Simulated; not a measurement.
# ZnSe: a line through an energy map, part 2 of 2

How does the energy of ZnSe (F-43m, No. 216; 2 atoms in the cell) vary with equal normal strain along x, y and z, at amplitude of mode 4 (195 cm⁻¹) = −0.068 Å?

DFT PBE, scalar-relativistic, plane waves, PAW.

## (6) The run at (−0.068 Å, 1.67 %)

File input.yaml:

```yaml
crystal:
  lattice:
    - [0.0, 2.9136925238, 2.9136925238]
    - [2.9136925238, 0.0, 2.9136925238]
    - [2.9136925238, 2.9136925238, 0.0]
  atoms:
    - { symbol: Zn, position: [0.0118639148, -0.0118639148, -0.0118639148] }
    - { symbol: Se, position: [0.7401778786, 0.7598221214, 0.7598221214] }
basis:
  ecutwfc: 520.0
kpoints:
  mp_grid: { grid: [8, 8, 8] }
hamiltonian:
  xc: pbe
  pseudopotentials: { kind: paw, paw: { folder: soft_1 } }
scf:
  occupations: { method: gaussian, width: 0.05 }
output:
  forces: true
  stress: true
  eigenvalues: true
```

Run with:

```
dft run input.yaml --threads 1 --pin off --max-ram 2048MiB --backend cpu --events-out ev --progress --plain --runs-dir out
```

The program printed:

```text
Warning: RAYON_NUM_THREADS=1 ignored (pool sized by the plan → 1); use --threads N
Engine: dft, x86_64-unknown-linux-gnu
Pseudopotentials: kind: paw
Pseudopotential: Zn, paw, valence charge 12, recommended cutoff 420 eV (normal), <dir>
Pseudopotential: Se, paw, valence charge 16, recommended cutoff 420 eV (normal), <dir>
Functional definition: PBE
  parameter kappa = 0.804
  parameter beta = 0.06672455060314922
  exchange = pbe_x(kappa = kappa, mu = beta*pi^2/3)
  correlation = pbe_c(beta = beta)
Crystal: 2 atoms, lattice volume = 49.472 Å³
Basis set: ecut = 520 eV, 1363 PW (Γ), exchange–correlation on 64×64×64 points (8 copies of the dense FFT grid, shifted against one another)
Bands: 18, of which v1, the nominal top of the filled ones, is band 14 counted from 1 (13 counted from 0)
Symmetry: 4 space group operations
Space group: Imm2 (ITA 44), of the structure as read, at distance tolerance 3.7e-5 Å
k-points: 95 of 512 (time reversal used)
Non-local potential: Zn, projectors of the file, l = 0: 2, l = 1: 2, l = 2: 3, l = 3: 1
Non-local potential: Se, projectors of the file, l = 0: 2, l = 1: 2, l = 2: 3, l = 3: 1
PAW form: soft (Blöchl's): semilocal exchange-correlation on the pseudo side does not see the compensation charge
PAW one-centre angular grid: Zn, 590 points (default); XC on 64 Gauss nodes
PAW one-centre angular grid: Se, 590 points (default); XC on 64 Gauss nodes
Initial density: superposition of atomic densities (chi_scale 0.1, normalization cell, long waves kept (reshape's long-wave potential 0.00 eV rms))
Initial wavefunctions: pseudopotential atomic-orbital guess
Functional: x = pbe(κ = 0.804, μ = 0.2195149727645171), c = pbe(β = 0.06672455060314922)
SCF iter   1: F=—  HF=-8789.855678 eV  |F-HF|=—  |Δ(HF+E_count)|=         —  Δρ=6.10e-2  dr2=1.12e0  ethr=3.10e-3  ⟨swp⟩=5.9  Hψ=9424  notcnv=0
preconditioner: auto → none  [insulator: Δε(μ)=0.625 eV  Ē_g=12.425 eV  σ=0.050 eV  W_gap=1.00  n_scr=14 (ndim 8)  ℏωp=22.4 eV  f_vac=0.090  D(μ)=0.00/eV (n_scr^D=0)  ε∞_Penn≈4.2]
SCF iter   2: F=—  HF=-8789.594068 eV  |F-HF|=—  |Δ(HF+E_count)|=   2.62e-1  Δρ=2.33e-2  dr2=1.95e-1  ethr=3.10e-3  ⟨swp⟩=3.0  Hψ=3960  notcnv=0
SCF iter   3: F=—  HF=-8789.504843 eV  |F-HF|=—  |Δ(HF+E_count)|=   8.92e-2  Δρ=1.19e-2  dr2=3.68e-2  ethr=6.96e-4  ⟨swp⟩=2.1  Hψ=3616  notcnv=0
SCF iter   4: F=—  HF=-8789.498934 eV  |F-HF|=—  |Δ(HF+E_count)|=   5.91e-3  Δρ=2.70e-3  dr2=2.18e-3  ethr=1.31e-4  ⟨swp⟩=2.0  Hψ=3610  notcnv=0
SCF iter   5: F=—  HF=-8789.499416 eV  |F-HF|=—  |Δ(HF+E_count)|=   4.82e-4  Δρ=9.33e-4  dr2=3.32e-4  ethr=7.77e-6  ⟨swp⟩=2.0  Hψ=2943  notcnv=0
SCF iter   6: F=—  HF=-8789.499517 eV  |F-HF|=—  |Δ(HF+E_count)|=   1.01e-4  Δρ=7.45e-5  dr2=2.08e-6  ethr=1.19e-6  ⟨swp⟩=2.0  Hψ=3039  notcnv=0
SCF iter   7: F=—  HF=-8789.499516 eV  |F-HF|=—  |Δ(HF+E_count)|=   1.17e-6  Δρ=3.53e-5  dr2=6.51e-7  ethr=7.43e-9  ⟨swp⟩=2.0  Hψ=3040  notcnv=0
SCF iter   8: F=-8789.499516 eV  HF=-8789.499516 eV  |F-HF|=9.25e-8  |Δ(HF+E_count)|=   2.01e-7  Δρ=1.83e-5  dr2=9.15e-8  ethr=3.57e-10  ⟨swp⟩=3.5  Hψ=8757  notcnv=0
SCF 1 converged in 8 iterations: F = -8789.499516 eV  dr2 = 9.15e-8
SCF converged after 8 iterations
Free energy (F): -8789.499516 eV
Harris-Foulkes:  -8789.499516 eV  (|F-HF|=9.25e-8)
Internal energy: -8789.499516 eV  (E = F + TS)
E sigma→0 (E₀):  -8789.499516 eV
Fermi energy:    6.013737 eV
--- Per-component energies (eV) ---
  E_band       = -412.508608
  E_kinetic    = 255.919060
  E_local      = -4968.387281  (includes V_loc(G=0)·N_el)
  E_nonlocal   = 467.645174
  E_hartree    = 2291.450195
  E_xc         = -162.470614
  E_vxc        = -139.961857  (∫ρ·V_xc dr)
  E_paw        = -4029.179475  (= ΣΔE_a)
  E_vpaw       = -610.635829  (= ΣTr[D̂ρ^β])
  E_aug_tail   = 0.000090  (compensation charges beyond the density's cutoff)
  E_ewald      = -2644.476664
  E_smearing   = -0.000000  (= −TS)
  E_closure    = -0.000000  (closes the sum)
  Σ components = -8789.499516   (vs F -8789.499516, Δ=0.00e0)
--- Forces (eV/Å), atoms counted from 1 ---
  atom   1  Zn     0.52355139     0.00000000    -0.00000000
  atom   2  Se    -0.52357636    -0.00000000     0.00000000
  max |Σ_I F_I| component: 2.50e-5 eV/Å
--- Stress (GPa, compression-positive) ---
       -2.317801       0.000000      -0.000000
        0.000000      -2.089600       1.284839
       -0.000000       1.284839      -2.089600
  P = ⅓ Tr σ = -2.1657 GPa (-21.657 kbar)
--- Band table (eV; the first three rows and the last of 95) ---
  k-point 0: bands = ["-41.2413", "-41.2412", "-41.2277", "-41.2195", "-41.2169", "-7.3106", "-0.8895", "-0.8328", "-0.7806", "-0.5362", "-0.5344", "5.3003", "5.4828", "5.5852", "6.4423", "11.2321", "11.2790", "11.4276"]
  k-point 1: bands = ["-41.2413", "-41.2412", "-41.2277", "-41.2195", "-41.2169", "-7.2275", "-0.8764", "-0.8245", "-0.7687", "-0.5368", "-0.5341", "4.2878", "5.1732", "5.4125", "7.4178", "11.1237", "11.4471", "11.6645"]
  k-point 2: bands = ["-41.2413", "-41.2411", "-41.2277", "-41.2195", "-41.2169", "-7.0144", "-0.8465", "-0.8018", "-0.7133", "-0.5355", "-0.5295", "2.7401", "4.8961", "5.1767", "7.9041", "11.5933", "11.8254", "12.0525"]
  k-point 94: bands = ["-41.2412", "-41.2412", "-41.2278", "-41.2194", "-41.2168", "-6.4249", "-0.7356", "-0.6619", "-0.5799", "-0.5455", "-0.2979", "1.1524", "3.0654", "3.1834", "10.5999", "10.8499", "12.3506", "13.2220"]
```

Run time: 12 s. Hardware: 1 thread of Intel Xeon Platinum 8259CL at 2.50GHz (Skylake/Cascade Lake), shared host; peak memory 0.48 GiB.

That is 53 meV from the zero.

## (7) Grid point (−0.068 Å, 2.50 %)

Changes to input.yaml since step 6:

```diff
@@ -2,5 +2,5 @@
   lattice:
-    - [0.0, 2.9136925238, 2.9136925238]
-    - [2.9136925238, 0.0, 2.9136925238]
-    - [2.9136925238, 2.9136925238, 0.0]
+    - [0.0, 2.9374789386, 2.9374789386]
+    - [2.9374789386, 0.0, 2.9374789386]
+    - [2.9374789386, 2.9374789386, 0.0]
   atoms:
```

Run with:

```
dft run input.yaml --threads 1 --pin off --max-ram 2048MiB --backend cpu --events-out ev --progress --plain --runs-dir out
```

The program printed:

```text
Warning: RAYON_NUM_THREADS=1 ignored (pool sized by the plan → 1); use --threads N
[... 9 set-up lines as earlier in the session ...]
Crystal: 2 atoms, lattice volume = 50.694 Å³
Basis set: ecut = 520 eV, 1363 PW (Γ), exchange–correlation on 64×64×64 points (8 copies of the dense FFT grid, shifted against one another)
Bands: 18, of which v1, the nominal top of the filled ones, is band 14 counted from 1 (13 counted from 0)
[... 2 set-up lines as earlier in the session ...]
k-points: 95 of 512 (time reversal used)
[... 8 set-up lines as earlier in the session ...]
SCF iter   1: F=—  HF=-8789.840772 eV  |F-HF|=—  |Δ(HF+E_count)|=         —  Δρ=6.07e-2  dr2=1.14e0  ethr=3.10e-3  ⟨swp⟩=5.9  Hψ=9308  notcnv=0
preconditioner: auto → none  [insulator: Δε(μ)=0.518 eV  Ē_g=12.322 eV  σ=0.050 eV  W_gap=1.00  n_scr=14 (ndim 8)  ℏωp=22.1 eV  f_vac=0.100  D(μ)=0.00/eV (n_scr^D=0)  ε∞_Penn≈4.2]
SCF iter   2: F=—  HF=-8789.575321 eV  |F-HF|=—  |Δ(HF+E_count)|=   2.65e-1  Δρ=2.29e-2  dr2=1.99e-1  ethr=3.10e-3  ⟨swp⟩=3.0  Hψ=3964  notcnv=0
SCF iter   3: F=—  HF=-8789.484240 eV  |F-HF|=—  |Δ(HF+E_count)|=   9.11e-2  Δρ=1.18e-2  dr2=3.68e-2  ethr=7.10e-4  ⟨swp⟩=2.2  Hψ=3622  notcnv=0
SCF iter   4: F=—  HF=-8789.478328 eV  |F-HF|=—  |Δ(HF+E_count)|=   5.91e-3  Δρ=2.67e-3  dr2=2.21e-3  ethr=1.32e-4  ⟨swp⟩=2.0  Hψ=3610  notcnv=0
SCF iter   5: F=—  HF=-8789.478775 eV  |F-HF|=—  |Δ(HF+E_count)|=   4.48e-4  Δρ=9.34e-4  dr2=3.39e-4  ethr=7.88e-6  ⟨swp⟩=2.0  Hψ=2943  notcnv=0
SCF iter   6: F=—  HF=-8789.478886 eV  |F-HF|=—  |Δ(HF+E_count)|=   1.10e-4  Δρ=7.32e-5  dr2=2.14e-6  ethr=1.21e-6  ⟨swp⟩=2.0  Hψ=3039  notcnv=0
SCF iter   7: F=—  HF=-8789.478884 eV  |F-HF|=—  |Δ(HF+E_count)|=   1.76e-6  Δρ=3.72e-5  dr2=6.96e-7  ethr=7.63e-9  ⟨swp⟩=2.0  Hψ=3040  notcnv=0
SCF iter   8: F=-8789.478884 eV  HF=-8789.478884 eV  |F-HF|=8.91e-8  |Δ(HF+E_count)|=   2.04e-7  Δρ=1.82e-5  dr2=9.22e-8  ethr=3.57e-10  ⟨swp⟩=3.4  Hψ=8334  notcnv=0
SCF 1 converged in 8 iterations: F = -8789.478884 eV  dr2 = 9.22e-8
SCF converged after 8 iterations
Free energy (F): -8789.478884 eV
Harris-Foulkes:  -8789.478884 eV  (|F-HF|=8.91e-8)
Internal energy: -8789.478884 eV  (E = F + TS)
E sigma→0 (E₀):  -8789.478884 eV
Fermi energy:    5.675801 eV
--- Per-component energies (eV) ---
  E_band       = -419.211683
  E_kinetic    = 255.313347
  E_local      = -5004.211116  (includes V_loc(G=0)·N_el)
  E_nonlocal   = 467.830065
  E_hartree    = 2306.117125
  E_xc         = -162.173628
  E_vxc        = -139.559266  (∫ρ·V_xc dr)
  E_paw        = -4029.291915  (= ΣΔE_a)
  E_vpaw       = -610.830824  (= ΣTr[D̂ρ^β])
  E_aug_tail   = 0.000091  (compensation charges beyond the density's cutoff)
  E_ewald      = -2623.062853
  E_smearing   = -0.000000  (= −TS)
  E_closure    = 0.000000  (closes the sum)
  Σ components = -8789.478884   (vs F -8789.478884, Δ=0.00e0)
--- Forces (eV/Å), atoms counted from 1 ---
  atom   1  Zn     0.48168329     0.00000000     0.00000000
  atom   2  Se    -0.48170468    -0.00000000     0.00000000
  max |Σ_I F_I| component: 2.14e-5 eV/Å
--- Stress (GPa, compression-positive) ---
       -3.345236       0.000000      -0.000000
        0.000000      -3.161014       0.994056
       -0.000000       0.994056      -3.161014
  P = ⅓ Tr σ = -3.2224 GPa (-32.224 kbar)
--- Band table (eV; the first three rows and the last of 95) ---
  k-point 0: bands = ["-41.4953", "-41.4950", "-41.4816", "-41.4729", "-41.4705", "-7.4715", "-1.1155", "-1.0620", "-1.0140", "-0.7847", "-0.7835", "5.0058", "5.1875", "5.2927", "6.0589", "10.9367", "10.9835", "11.1322"]
  k-point 1: bands = ["-41.4953", "-41.4949", "-41.4816", "-41.4729", "-41.4705", "-7.3926", "-1.1031", "-1.0538", "-1.0016", "-0.7852", "-0.7833", "4.0068", "4.8845", "5.1235", "7.0390", "10.8176", "11.1437", "11.3619"]
  k-point 2: bands = ["-41.4953", "-41.4949", "-41.4816", "-41.4729", "-41.4704", "-7.1908", "-1.0750", "-1.0323", "-0.9457", "-0.7840", "-0.7791", "2.5045", "4.6191", "4.8976", "7.5417", "11.2782", "11.4767", "11.7422"]
  k-point 94: bands = ["-41.4951", "-41.4950", "-41.4816", "-41.4729", "-41.4704", "-6.6352", "-0.9677", "-0.9031", "-0.8249", "-0.7920", "-0.5619", "0.9636", "2.8615", "2.9880", "10.1936", "10.5512", "11.9997", "12.9241"]
```

Wall time 13 s (1 thread of Intel Xeon Platinum 8259CL at 2.50GHz (Skylake/Cascade Lake), shared host); peak memory 0.48 GiB.

That is 73 meV from the zero.

## (8) What came out

The summary covers parts 1 to 2.

```
equal normal strain along x, y and z (%)  step  energy (meV)  slope (meV per %)  pressure (GPa)  band gap on the k-mesh (eV)  largest force on an atom (eV/Å)
                                   −2.50     –            99                −47             5.6                         1.36                             0.78
                                   −1.67     3            67                −31             3.7                         1.25                             0.72
                                   −0.83     –            47                −17             1.9                         1.15                             0.67
                                    0.00     4            38                 −4             0.4                         1.05                             0.62
                                    0.83     5            41                  9            −1.0                         0.95                             0.57
                                    1.67     6            53                 20            −2.2                         0.86                             0.52
                                    2.50     7            73                 30            −3.2                         0.77                             0.48
```

Energies count from the relaxed high-symmetry cell. Rows without a step come from runs not printed here or follow by symmetry. Slopes come from the forces (and the stress, where the cell changes), not from differences of energies.

What this shows: The lowest point of the line is at 0.00 %, 38 meV from the zero. A fit to energies and slopes at the lowest point and its two neighbours puts the minimum at 0.237 %, with a curvature of about 15 meV per %². The highest point computed, at −2.50 %, lies 61 meV above the lowest. This is one cut through a surface in two coordinates; the map's lowest point lies off it.

These are semilocal Kohn-Sham gaps, which aren't the measured quantity. Such gaps usually fall short of the measured ones.
